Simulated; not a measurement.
# Ga3Se: one candidate structure, part 2 of 3

Where does Ga3Se go from the start given, Li3N type (P6/mmm, No. 191)?

DFT PBE, scalar-relativistic, plane waves, PAW. The steps go on from the part before.

### 5 Stability test: the unmoved cell on a coarse mesh (candidate A)

input.yaml

```yaml
crystal:
  lattice:
    - [0.0, 0.0, 5.101831101]
    - [5.2944610944, 0.0, 0.0]
    - [-1.0e-10, 9.1702756142, 0.0]
  atoms:
    - { symbol: Ga, position: [0.5, 0.5, 0.5] }
    - { symbol: Ga, position: [0.5, 0.0, 0.0] }
    - { symbol: Ga, position: [0.0, 0.0, 0.3333333333] }
    - { symbol: Ga, position: [0.0, 0.5, 0.8333333333] }
    - { symbol: Ga, position: [0.0, 0.5, 0.1666666667] }
    - { symbol: Ga, position: [0.0, 0.0, 0.6666666667] }
    - { symbol: Se, position: [0.0, 0.5, 0.5] }
    - { symbol: Se, position: [0.0, 0.0, 0.0] }
basis:
  ecutwfc: 420
kpoints:
  mp_grid: { grid: [6, 4, 4] }
hamiltonian:
  xc: pbe
scf:
  occupations: { method: gaussian, width: 0.1 }
output:
  forces: true
  stress: true
  eigenvalues: true
```

Launch:

```console
$ dft run input.yaml --threads 1 --pin off --max-ram 2560MiB --backend cpu --events-out ev --progress --plain --runs-dir out
```

The program printed, shortened:

```text
[...]
SCF converged after 10 iterations
Free energy (F): -33633.470632 eV
[...]
E sigma→0 (E₀):  -33633.457676 eV
Entropy (-TS):   -0.025912 eV (-3.239 meV/atom)
Fermi energy:    5.015492 eV
[...]
--- Forces (eV/Å), atoms counted from 1 ---
  atom   1  Ga     0.00000000    -0.00000000    -0.00000000
  atom   2  Ga     0.00000000    -0.00000000     0.00000000
  atom   3  Ga     0.00000000    -0.01859200     0.00000000
[...]
  atom   5  Ga    -0.00000000     0.01859200    -0.00000000
  atom   6  Ga    -0.00000000     0.01859200    -0.00000000
  atom   7  Se     0.00000000    -0.00000000    -0.00000000
  atom   8  Se     0.00000000    -0.00000000    -0.00000000
[...]
--- Stress (GPa, compression-positive) ---
       -0.192076      -0.000000      -0.000000
       -0.000000      -0.034021       0.000000
       -0.000000       0.000000       3.904120
  P = ⅓ Tr σ = 1.2260 GPa (12.260 kbar)
--- Band table (eV; the first three rows and the last of 36) ---
[...]
```

It took 27 s on 1 thread of Intel Xeon Platinum 8488C (Sapphire Rapids), shared host; peak memory 0.76 GiB.

The cell is 2 times the relaxed one, so that distortions of longer period can show.

[end of part 2 of 3]
